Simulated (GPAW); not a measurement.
Al3Pd:

```
CELL_PARAMETERS angstrom
3.94691 0.00000 0.00000
0.00000 3.94691 0.00000
0.00000 0.00000 3.94691
ATOMIC_POSITIONS crystal
Pd 0.00000 0.00000 0.00000
Al 0.50000 0.50000 0.00000
Al 0.50000 0.00000 0.50000
Al 0.00000 0.50000 0.50000
```

The cell comes from a database or a generator and needn't be the stable form of this composition.

* Program: GPAW 26.7.0
* Task: relaxation of cell and atoms
* Functional: PBEsol
* Dispersion: D4
* Potentials or basis: PAW data sets generated in the run's folder for this functional
* Cutoff: 600 eV
* Basis: pw
* k mesh: 7 × 7 × 7
* Occupations: fermi-dirac, width 0.05 eV
* Spin: no spin polarisation

At the start: pressure -3.8 GPa; volume 15.37 Å³/atom.

Problem. How do energy, volume and symmetry change on relaxing?

Solution. Over 3 steps the energy falls by 6.1 meV/atom and the volume is 14.86 Å³/atom (-3.4 %); space group Pm-3m (No. 221, to 0.05 Å).

The path:
```
step  energy change (eV)  largest force (eV/Å)  pressure (GPa)  volume (Å³)
   1              0.0000                0.0000           -3.78        61.49
   2             -0.0053                0.0000           -3.36        61.25
   3             -0.0242                0.0000            0.16        59.42
```

Final structure:
```
Pd Al
1.0
     3.90228    0.00000    0.00000
     0.00000    3.90228    0.00000
     0.00000    0.00000    3.90228
Pd Al
1 3
Direct
  0.00000 0.00000 0.00000
  0.50000 0.50000 0.00000
  0.50000 0.00000 0.50000
  0.00000 0.50000 0.50000
```

Caveat: the real-space grid changes only in steps as the cell moves; pairwise dispersion overbinds metals, which lowers pressure and volume.

Timing: the PBEsol+D4 cell relaxation behind this (4 atoms in its input) took 75 s of wall time on one thread of Intel Xeon Platinum 8259CL (Skylake/Cascade Lake). The host was shared with other jobs.
